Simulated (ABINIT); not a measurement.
Cd2TeS:

```xyz
4
Lattice="4.4422 0.0000 0.0000 -2.2211 3.8471 0.0000 0.0000 0.0000 7.2696" Properties=species:S:1:pos:R:3 pbc="T T T"
Te    0.0000    0.0000    4.5801
Cd    0.0000    0.0000    0.1763
Cd    2.2211    1.2824    3.4425
S     2.2211    1.2824    0.8736
```

The cell comes from a database or a generator and needn't be the stable form of this composition.

```yaml
Program: ABINIT 10.8.3 (patched build)
Task: relaxation of cell and atoms
Functional: LDA
Potentials_or_basis: JTH PAW LDA v2.0
Cutoff: 599 eV
k_mesh: 7 × 7 × 4
Occupations: fermi-dirac, width 0.05 eV
Spin: no spin polarisation
```

At the start: pressure -4.2 GPa; volume 31.06 Å³/atom.

Where does the relaxation end?

Over 15 steps the energy falls by 40.4 meV/atom and the volume is 28.22 Å³/atom (-9.1 %); space group P3m1 (No. 156, to 0.05 Å).

The path:
```
step  energy change (eV)  largest force (eV/Å)  pressure (GPa)  volume (Å³)
   1              0.0000                0.1228           -4.19       124.23
   2             -0.0394                0.0925           -3.73       122.65
   3             -0.1417                0.3655            0.95       110.59
   4             -0.0958                0.7825            1.06       111.94
   5             -0.1553                0.2373           -0.16       112.92
   6             -0.1577                0.1877           -0.10       112.85
   7             -0.1613                0.0194           -0.01       112.91
   8             -0.1614                0.0093           -0.01       112.90
   9             -0.1614                0.0096            0.00       112.90
  10             -0.1615                0.0140            0.00       112.89
  11             -0.1615                0.0122            0.00       112.88
  12             -0.1615                0.0193            0.00       112.88
  13             -0.1616                0.0074            0.00       112.89
  14             -0.1616                0.0054            0.00       112.89
  15             -0.1616                0.0011            0.00       112.88
```

Final structure:
```
Te Cd S
1.0
     4.29406    0.00000    0.00000
    -2.14703    3.71877    0.00000
     0.00000    0.00000    7.06903
Te Cd S
1 2 1
Cartesian
  0.0000 0.0000 4.4642
  0.0000 0.0000 0.1782
  2.1470 1.2396 3.3332
  2.1470 1.2396 0.8466
```

Run time: the LDA cell relaxation behind this (4 atoms in its input) took 10 min of wall time on 4 MPI ranks of Arm Neoverse V1. The command was `mpirun --bind-to none -np 4 abinit run.abi > log 2>&1`. The host was shared with other jobs, which can slow a run.
